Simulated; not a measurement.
# BeH2Se (triplet): wB97M-V, B2PLYP over vertical spin and charge gaps, def2-QZVPP

How well do these functionals follow the top wave-function level for BeH2Se (triplet) over vertical spin and charge gaps?

Method: def2-QZVPP, all electrons in the functionals, frozen cores in the correlation of double hybrids and RPA; program: unnamed code, Gaussian basis.

The runs, in order: wB97M-V, B2PLYP, at charge 0, triplet; charge 0, singlet; charge 0, quintet; charge 1, doublet; charge 1, quartet.

10 further runs of the same task are left out: 10 set aside as unsound or not needed.

## (1) What is computed

The geometry is a PBE0/def2-TZVP stationary point (not a proven minimum). No spin-orbit coupling is included. The filled d shell of Se may be among the frozen orbitals whatever the setting's name suggests; the logs give the count.

4 atoms, charge 0, spin multiplicity 3.

Atoms are counted from 1 here; the program's logs count them from 0.

Bond lengths: Se1–Be2 2.168 Å, Se1–H3 1.471 Å, Be2–H4 1.462 Å. Angles: Be2–Se1–H3 98.5°, Se1–Be2–H4 70.1°.

No dispersion term is added; wB97M-V holds VV10 nonlocal correlation.

The geometry shown and the zero of energy belong to the point charge 0, triplet. The yardstick, RCCSD(T), and other wave-function levels (R restricted, U unrestricted, valence and pair active spaces) come from earlier runs.

## (2) wB97M-V, charge 0, triplet

in.yaml

```yaml
crystal:
  periodic: [false, false, false]
  atoms:
    - {symbol: Se, position_ang: [-0.014775, -0.013265, 0.234224]}
    - {symbol: Be, position_ang: [0.138382, -0.150216, -1.923696]}
    - {symbol: H, position_ang: [0.540066, 1.338262, 0.406105]}
    - {symbol: H, position_ang: [-0.619953, 1.043979, -1.554610]}
basis:
  gaussian: {orbitals: "def2-QZVPP.json"}
magnetization: {spin_polarized: true, initial_magnetization: 2}
hamiltonian: {xc: {name: wB97M-V}}
output: {orbitals: {seedname: orbitals}}
```

Command:

```console
dft run in.yaml --threads 1 --pin off --events-out ev --progress --plain --max-ram 2393MiB
```

Output (excerpt; [...] marks lines left out):

```text
Functional definition: wB97M-V
  name "wB97M-V"
  cite "Mardirossian & Head-Gordon, J. Chem. Phys. 144, 214110 (2016) doi:10.1063/1.4952647"
  cite "Becke, J. Chem. Phys. 107, 8554 (1997) doi:10.1063/1.475007"
  cite "Vydrov & Van Voorhis, J. Chem. Phys. 133, 244103 (2010) doi:10.1063/1.3521275"
  # Of w^i u^j: cxij and so on, Table III.
[...]
  gx(w, u) = 1 - cx + cx01*u + cx10*w
  gss(w, u) = css00 + css04*u^4 + css10*w + css20*w^2 + css43*w^4*u^3
  gos(w, u) = cos00 + cos10*w + (cos20 + cos21*u)*w^2 + (cos60 + cos61*u)*w^6
[...]
      + integral(e_c_pw_mod_opposite_spin*gos(b97_w_opposite, b97_u_opposite)) + vv10(b, c)
829 factors; their error is unknown
196 factors; integrals over basis functions are off by at most 3.5e-5 eV
[...]
mean field -65777.74463715 eV, -2417.2875296586 hartree, gradient 5.0e-5 eV, S^2 2.004579; 0 other end points of the search recorded, 0 dependent functions left out
reference -65777.74467890 eV, -2417.2875311930 hartree; 21, 19 occupied and 164, 166 virtual orbitals, 829 factors
Total energy: -65777.74467890 eV, -2417.2875311930 hartree
```

Run time: 29 s. Hardware: 1 thread of Arm Neoverse V1, shared host; peak memory 0.52 GiB.

From the report: ⟨S²⟩ of the determinant 2.005 (pure triplet: 2.00).

## (3) wB97M-V, charge 0, singlet

in.yaml: that of step 2 with these lines changed.

```diff
@@ -9,3 +9,3 @@
   gaussian: {orbitals: "def2-QZVPP.json"}
-magnetization: {spin_polarized: true, initial_magnetization: 2}
+magnetization: {spin_polarized: true, initial_magnetization: 0}
 hamiltonian: {xc: {name: wB97M-V}}
```

Launched as before.

Output (excerpt; [...] marks lines left out):

```text
Functional definition: wB97M-V
  name "wB97M-V"
  cite "Mardirossian & Head-Gordon, J. Chem. Phys. 144, 214110 (2016) doi:10.1063/1.4952647"
  cite "Becke, J. Chem. Phys. 107, 8554 (1997) doi:10.1063/1.475007"
  cite "Vydrov & Van Voorhis, J. Chem. Phys. 133, 244103 (2010) doi:10.1063/1.3521275"
  # Of w^i u^j: cxij and so on, Table III.
[...]
  gx(w, u) = 1 - cx + cx01*u + cx10*w
  gss(w, u) = css00 + css04*u^4 + css10*w + css20*w^2 + css43*w^4*u^3
  gos(w, u) = cos00 + cos10*w + (cos20 + cos21*u)*w^2 + (cos60 + cos61*u)*w^6
[...]
      + integral(e_c_pw_mod_opposite_spin*gos(b97_w_opposite, b97_u_opposite)) + vv10(b, c)
829 factors; their error is unknown
196 factors; integrals over basis functions are off by at most 3.5e-5 eV
[...]
mean field -65778.27544375 eV, -2417.3070364414 hartree, gradient 6.0e-6 eV, S^2 0.000000; 1 other end points of the search recorded, 0 dependent functions left out
reference -65778.27548781 eV, -2417.3070380607 hartree; 20, 20 occupied and 165, 165 virtual orbitals, 829 factors
Total energy: -65778.27548781 eV, -2417.3070380607 hartree
```

Wall time 75 s (1 thread of Arm Neoverse V1, shared host); peak memory 0.7 GiB.

From the report: ⟨S²⟩ of the determinant 0.000 (pure singlet: 0.00).

From charge 0, triplet: -0.531 eV.

## (4) wB97M-V, charge 0, quintet

in.yaml: that of step 3 with these lines changed.

```diff
@@ -9,3 +9,3 @@
   gaussian: {orbitals: "def2-QZVPP.json"}
-magnetization: {spin_polarized: true, initial_magnetization: 0}
+magnetization: {spin_polarized: true, initial_magnetization: 4}
 hamiltonian: {xc: {name: wB97M-V}}
```

Launched as before.

Output (excerpt; [...] marks lines left out):

```text
Functional definition: wB97M-V
  name "wB97M-V"
  cite "Mardirossian & Head-Gordon, J. Chem. Phys. 144, 214110 (2016) doi:10.1063/1.4952647"
  cite "Becke, J. Chem. Phys. 107, 8554 (1997) doi:10.1063/1.475007"
  cite "Vydrov & Van Voorhis, J. Chem. Phys. 133, 244103 (2010) doi:10.1063/1.3521275"
  # Of w^i u^j: cxij and so on, Table III.
[...]
  gx(w, u) = 1 - cx + cx01*u + cx10*w
  gss(w, u) = css00 + css04*u^4 + css10*w + css20*w^2 + css43*w^4*u^3
  gos(w, u) = cos00 + cos10*w + (cos20 + cos21*u)*w^2 + (cos60 + cos61*u)*w^6
[...]
      + integral(e_c_pw_mod_opposite_spin*gos(b97_w_opposite, b97_u_opposite)) + vv10(b, c)
829 factors; their error is unknown
196 factors; integrals over basis functions are off by at most 3.5e-5 eV
[...]
mean field -65772.80435048 eV, -2417.1059774719 hartree, gradient 2.4e-5 eV, S^2 6.005269; 2 other end points of the search recorded, 0 dependent functions left out
reference -65772.80439129 eV, -2417.1059789720 hartree; 22, 18 occupied and 163, 167 virtual orbitals, 829 factors
Total energy: -65772.80439129 eV, -2417.1059789720 hartree
```

Run time: 44 s. Hardware: 1 thread of Arm Neoverse V1, shared host; peak memory 0.53 GiB.

From the report: ⟨S²⟩ of the determinant 6.005 (pure quintet: 6.00).

From charge 0, triplet: +4.940 eV.

## (5) wB97M-V, charge 1, doublet

in.yaml: that of step 4 with these lines changed.

```diff
@@ -9,3 +9,4 @@
   gaussian: {orbitals: "def2-QZVPP.json"}
-magnetization: {spin_polarized: true, initial_magnetization: 4}
+total_charge: 1
+magnetization: {spin_polarized: true, initial_magnetization: 1}
 hamiltonian: {xc: {name: wB97M-V}}
```

The command is unchanged.

Output (excerpt; [...] marks lines left out):

```text
Functional definition: wB97M-V
  name "wB97M-V"
  cite "Mardirossian & Head-Gordon, J. Chem. Phys. 144, 214110 (2016) doi:10.1063/1.4952647"
  cite "Becke, J. Chem. Phys. 107, 8554 (1997) doi:10.1063/1.475007"
  cite "Vydrov & Van Voorhis, J. Chem. Phys. 133, 244103 (2010) doi:10.1063/1.3521275"
  # Of w^i u^j: cxij and so on, Table III.
[...]
  gx(w, u) = 1 - cx + cx01*u + cx10*w
  gss(w, u) = css00 + css04*u^4 + css10*w + css20*w^2 + css43*w^4*u^3
  gos(w, u) = cos00 + cos10*w + (cos20 + cos21*u)*w^2 + (cos60 + cos61*u)*w^6
[...]
      + integral(e_c_pw_mod_opposite_spin*gos(b97_w_opposite, b97_u_opposite)) + vv10(b, c)
829 factors; their error is unknown
196 factors; integrals over basis functions are off by at most 3.5e-5 eV
[...]
mean field -65770.57403458 eV, -2417.0240148746 hartree, gradient 2.9e-5 eV, S^2 0.755400; 0 other end points of the search recorded, 0 dependent functions left out
reference -65770.57408278 eV, -2417.0240166458 hartree; 20, 19 occupied and 165, 166 virtual orbitals, 829 factors
Total energy: -65770.57408278 eV, -2417.0240166458 hartree
```

Wall time 30 s (1 thread of Arm Neoverse V1, shared host); peak memory 0.52 GiB.

From the report: ⟨S²⟩ of the determinant 0.755 (pure doublet: 0.75).

From charge 0, triplet: +7.171 eV.

## (6) wB97M-V, charge 1, quartet

in.yaml: that of step 5 with these lines changed.

```diff
@@ -10,3 +10,3 @@
 total_charge: 1
-magnetization: {spin_polarized: true, initial_magnetization: 1}
+magnetization: {spin_polarized: true, initial_magnetization: 3}
 hamiltonian: {xc: {name: wB97M-V}}
```

Launched as before.

Output (excerpt; [...] marks lines left out):

```text
Functional definition: wB97M-V
  name "wB97M-V"
  cite "Mardirossian & Head-Gordon, J. Chem. Phys. 144, 214110 (2016) doi:10.1063/1.4952647"
  cite "Becke, J. Chem. Phys. 107, 8554 (1997) doi:10.1063/1.475007"
  cite "Vydrov & Van Voorhis, J. Chem. Phys. 133, 244103 (2010) doi:10.1063/1.3521275"
  # Of w^i u^j: cxij and so on, Table III.
[...]
  gx(w, u) = 1 - cx + cx01*u + cx10*w
  gss(w, u) = css00 + css04*u^4 + css10*w + css20*w^2 + css43*w^4*u^3
  gos(w, u) = cos00 + cos10*w + (cos20 + cos21*u)*w^2 + (cos60 + cos61*u)*w^6
[...]
      + integral(e_c_pw_mod_opposite_spin*gos(b97_w_opposite, b97_u_opposite)) + vv10(b, c)
829 factors; their error is unknown
196 factors; integrals over basis functions are off by at most 3.5e-5 eV
[...]
mean field -65767.55231783 eV, -2416.9129688322 hartree, gradient 3.7e-5 eV, S^2 3.756274; 0 other end points of the search recorded, 0 dependent functions left out
reference -65767.55236367 eV, -2416.9129705169 hartree; 21, 18 occupied and 164, 167 virtual orbitals, 829 factors
Total energy: -65767.55236367 eV, -2416.9129705169 hartree
```

Wall time 31 s (1 thread of Arm Neoverse V1, shared host); peak memory 0.52 GiB.

From the report: ⟨S²⟩ of the determinant 3.756 (pure quartet: 3.75).

From charge 0, triplet: +10.192 eV.

## (7) B2PLYP, charge 0, triplet

in.yaml: that of step 6 with these lines changed.

```diff
@@ -9,5 +9,4 @@
   gaussian: {orbitals: "def2-QZVPP.json"}
-total_charge: 1
-magnetization: {spin_polarized: true, initial_magnetization: 3}
-hamiltonian: {xc: {name: wB97M-V}}
-output: {orbitals: {seedname: orbitals}}
+magnetization: {spin_polarized: true, initial_magnetization: 2}
+hamiltonian: {xc: {name: B2PLYP}}
+correlation: {electrons: outside_noble_gas}
```

Same command.

Output (excerpt; [...] marks lines left out):

```text
Functional definition: B2PLYP
  name "B2PLYP"
  cite "Grimme, J. Chem. Phys. 124, 034108 (2006) doi:10.1063/1.2148954"
  cite "Becke, Phys. Rev. A 38, 3098 (1988) doi:10.1103/PhysRevA.38.3098"
  cite "Lee, Yang & Parr, Phys. Rev. B 37, 785 (1988) doi:10.1103/PhysRevB.37.785"
[...]
1141 factors; integrals over basis functions are off by at most 1.0e-3 eV
[...]
mean field -65768.39711888 eV, -2416.9440146980 hartree, gradient 6.7e-6 eV, S^2 2.010196; 0 other end points of the search recorded, 0 dependent functions left out
15 core orbitals not correlated: weight in the atoms' cores, before any rotation towards them, 1.000 or more for the frozen orbitals, at most 0.000 for the correlated occupied ones
reference -65768.39725205 eV, -2416.9440195920 hartree; 6, 4 occupied and 164, 166 virtual orbitals, 1141 factors
second order -6.92332699 eV of doubles, -0.00000000 eV of singles
Total energy: -65770.26655034 eV, -2417.0127150370 hartree
```

Wall time 16 s (1 thread of Arm Neoverse V1, shared host); peak memory 0.44 GiB.

From the report: ⟨S²⟩ of the determinant 2.010 (pure triplet: 2.00).

## (8) B2PLYP, charge 0, singlet

in.yaml: that of step 7 with these lines changed.

```diff
@@ -9,3 +9,3 @@
   gaussian: {orbitals: "def2-QZVPP.json"}
-magnetization: {spin_polarized: true, initial_magnetization: 2}
+magnetization: {spin_polarized: true, initial_magnetization: 0}
 hamiltonian: {xc: {name: B2PLYP}}
```

The command is unchanged.

Output (excerpt; [...] marks lines left out):

```text
Functional definition: B2PLYP
  name "B2PLYP"
  cite "Grimme, J. Chem. Phys. 124, 034108 (2006) doi:10.1063/1.2148954"
  cite "Becke, Phys. Rev. A 38, 3098 (1988) doi:10.1103/PhysRevA.38.3098"
  cite "Lee, Yang & Parr, Phys. Rev. B 37, 785 (1988) doi:10.1103/PhysRevB.37.785"
[...]
1141 factors; integrals over basis functions are off by at most 1.0e-3 eV
[...]
mean field -65768.64673413 eV, -2416.9531878893 hartree, gradient 4.7e-6 eV, S^2 0.621329; 4 other end points of the search recorded, 0 dependent functions left out
15 core orbitals not correlated: weight in the atoms' cores, before any rotation towards them, 1.000 or more for the frozen orbitals, at most 0.000 for the correlated occupied ones
reference -65768.64686812 eV, -2416.9531928134 hartree; 5, 5 occupied and 165, 165 virtual orbitals, 1141 factors
second order -7.44090564 eV of doubles, -0.00000000 eV of singles
Total energy: -65770.65591264 eV, -2417.0270238378 hartree
```

Wall time 36 s (1 thread of Arm Neoverse V1, shared host); peak memory 0.48 GiB.

From the report: ⟨S²⟩ of the determinant 0.621 (pure singlet: 0.00). The determinant is far from a pure spin state, so its energy mixes those of several spin states (harmless only where they are near-degenerate, as at dissociation).

From charge 0, triplet: -0.389 eV.

## (9) B2PLYP, charge 0, quintet

in.yaml: that of step 8 with these lines changed.

```diff
@@ -9,3 +9,3 @@
   gaussian: {orbitals: "def2-QZVPP.json"}
-magnetization: {spin_polarized: true, initial_magnetization: 0}
+magnetization: {spin_polarized: true, initial_magnetization: 4}
 hamiltonian: {xc: {name: B2PLYP}}
```

Launched as before.

Output (excerpt; [...] marks lines left out):

```text
Functional definition: B2PLYP
  name "B2PLYP"
  cite "Grimme, J. Chem. Phys. 124, 034108 (2006) doi:10.1063/1.2148954"
  cite "Becke, Phys. Rev. A 38, 3098 (1988) doi:10.1103/PhysRevA.38.3098"
  cite "Lee, Yang & Parr, Phys. Rev. B 37, 785 (1988) doi:10.1103/PhysRevB.37.785"
[...]
1141 factors; integrals over basis functions are off by at most 1.0e-3 eV
[...]
mean field -65763.66293389 eV, -2416.7700366087 hartree, gradient 6.8e-6 eV, S^2 6.011268; 2 other end points of the search recorded, 0 dependent functions left out
15 core orbitals not correlated: weight in the atoms' cores, before any rotation towards them, 1.000 or more for the frozen orbitals, at most 0.000 for the correlated occupied ones
reference -65763.66307045 eV, -2416.7700416273 hartree; 7, 3 occupied and 163, 167 virtual orbitals, 1141 factors
second order -6.26129178 eV of doubles, -0.00000000 eV of singles
Total energy: -65765.35361923 eV, -2416.8321681491 hartree
```

Wall time 22 s (1 thread of Arm Neoverse V1, shared host); peak memory 0.44 GiB.

From the report: ⟨S²⟩ of the determinant 6.011 (pure quintet: 6.00).

From charge 0, triplet: +4.913 eV.

## (10) B2PLYP, charge 1, doublet

in.yaml: that of step 9 with these lines changed.

```diff
@@ -9,3 +9,4 @@
   gaussian: {orbitals: "def2-QZVPP.json"}
-magnetization: {spin_polarized: true, initial_magnetization: 4}
+total_charge: 1
+magnetization: {spin_polarized: true, initial_magnetization: 1}
 hamiltonian: {xc: {name: B2PLYP}}
```

Same command.

Output (excerpt; [...] marks lines left out):

```text
Functional definition: B2PLYP
  name "B2PLYP"
  cite "Grimme, J. Chem. Phys. 124, 034108 (2006) doi:10.1063/1.2148954"
  cite "Becke, Phys. Rev. A 38, 3098 (1988) doi:10.1103/PhysRevA.38.3098"
  cite "Lee, Yang & Parr, Phys. Rev. B 37, 785 (1988) doi:10.1103/PhysRevB.37.785"
[...]
1141 factors; integrals over basis functions are off by at most 1.0e-3 eV
[...]
mean field -65761.13806724 eV, -2416.6772494708 hartree, gradient 8.4e-6 eV, S^2 0.763348; 0 other end points of the search recorded, 0 dependent functions left out
15 core orbitals not correlated: weight in the atoms' cores, before any rotation towards them, 1.000 or more for the frozen orbitals, at most 0.000 for the correlated occupied ones
reference -65761.13820410 eV, -2416.6772545002 hartree; 5, 4 occupied and 165, 166 virtual orbitals, 1141 factors
second order -6.70383243 eV of doubles, -0.00000000 eV of singles
Total energy: -65762.94823885 eV, -2416.7437720506 hartree
```

Wall time 16 s (1 thread of Arm Neoverse V1, shared host); peak memory 0.44 GiB.

From the report: ⟨S²⟩ of the determinant 0.763 (pure doublet: 0.75).

From charge 0, triplet: +7.318 eV.

## (11) B2PLYP, charge 1, quartet

in.yaml: that of step 10 with these lines changed.

```diff
@@ -10,3 +10,3 @@
 total_charge: 1
-magnetization: {spin_polarized: true, initial_magnetization: 1}
+magnetization: {spin_polarized: true, initial_magnetization: 3}
 hamiltonian: {xc: {name: B2PLYP}}
```

The command is unchanged.

Output (excerpt; [...] marks lines left out):

```text
Functional definition: B2PLYP
  name "B2PLYP"
  cite "Grimme, J. Chem. Phys. 124, 034108 (2006) doi:10.1063/1.2148954"
  cite "Becke, Phys. Rev. A 38, 3098 (1988) doi:10.1103/PhysRevA.38.3098"
  cite "Lee, Yang & Parr, Phys. Rev. B 37, 785 (1988) doi:10.1103/PhysRevB.37.785"
[...]
1141 factors; integrals over basis functions are off by at most 1.0e-3 eV
[...]
mean field -65758.57218771 eV, -2416.5829551372 hartree, gradient 8.6e-6 eV, S^2 3.763565; 0 other end points of the search recorded, 0 dependent functions left out
15 core orbitals not correlated: weight in the atoms' cores, before any rotation towards them, 1.000 or more for the frozen orbitals, at most 0.000 for the correlated occupied ones
reference -65758.57232576 eV, -2416.5829602105 hartree; 6, 3 occupied and 164, 167 virtual orbitals, 1141 factors
second order -5.57189860 eV of doubles, -0.00000000 eV of singles
Total energy: -65760.07673838 eV, -2416.6382463546 hartree
```

Wall time 16 s (1 thread of Arm Neoverse V1, shared host); peak memory 0.44 GiB.

From the report: ⟨S²⟩ of the determinant 3.764 (pure quartet: 3.75).

From charge 0, triplet: +10.190 eV.

## (12) Against the wave-function levels

No level is safe as a reference over these points; RCCSD(T) serves as a yardstick only. It comes from earlier runs at the same points. Energies in eV, counted from charge 0, triplet; blanks weren't run or aren't comparable.

```tsv
level	triplet to singlet	triplet to quintet	ionisation to the doublet cation	ionisation to the quartet cation
RCCSD(T)	-0.515	4.828	7.355	10.224
wB97M-V	-0.531	4.940	7.171	10.192
B2PLYP	-0.389	4.913	7.318	10.190
```

Largest miss and mean time a point (RCCSD(T) took 16 min a point; shared hosts):

```tsv
level	largest miss (eV)	where	time a point
wB97M-V	-0.184	ionisation to the doublet cation	42 s
B2PLYP	+0.125	triplet to singlet	21 s
```

## (13) Results

| quantity | value |
| --- | --- |
| triplet to singlet, RCCSD(T) | -0.515 eV |
| triplet to quintet, RCCSD(T) | 4.828 eV |
| ionisation to the doublet cation, RCCSD(T) | 7.355 eV |
| ionisation to the quartet cation, RCCSD(T) | 10.224 eV |
| largest miss, wB97M-V | -0.184 eV (ionisation to the doublet cation) |
| largest miss, B2PLYP | +0.125 eV (triplet to singlet) |

Of the functionals, B2PLYP keep the smallest largest miss at the points compared (at most 0.125 eV) and wB97M-V strays most (0.184 eV, at ionisation to the doublet cation). B2PLYP clearly breaks the spin symmetry at some points (⟨S²⟩ up to 0.62 above the pure value), so energy there is bought with a mixed spin. Functionals and the yardstick converge differently with the basis, so part of each miss in def2-QZVPP is the basis. The yardstick itself may be off where one determinant is a poor start.
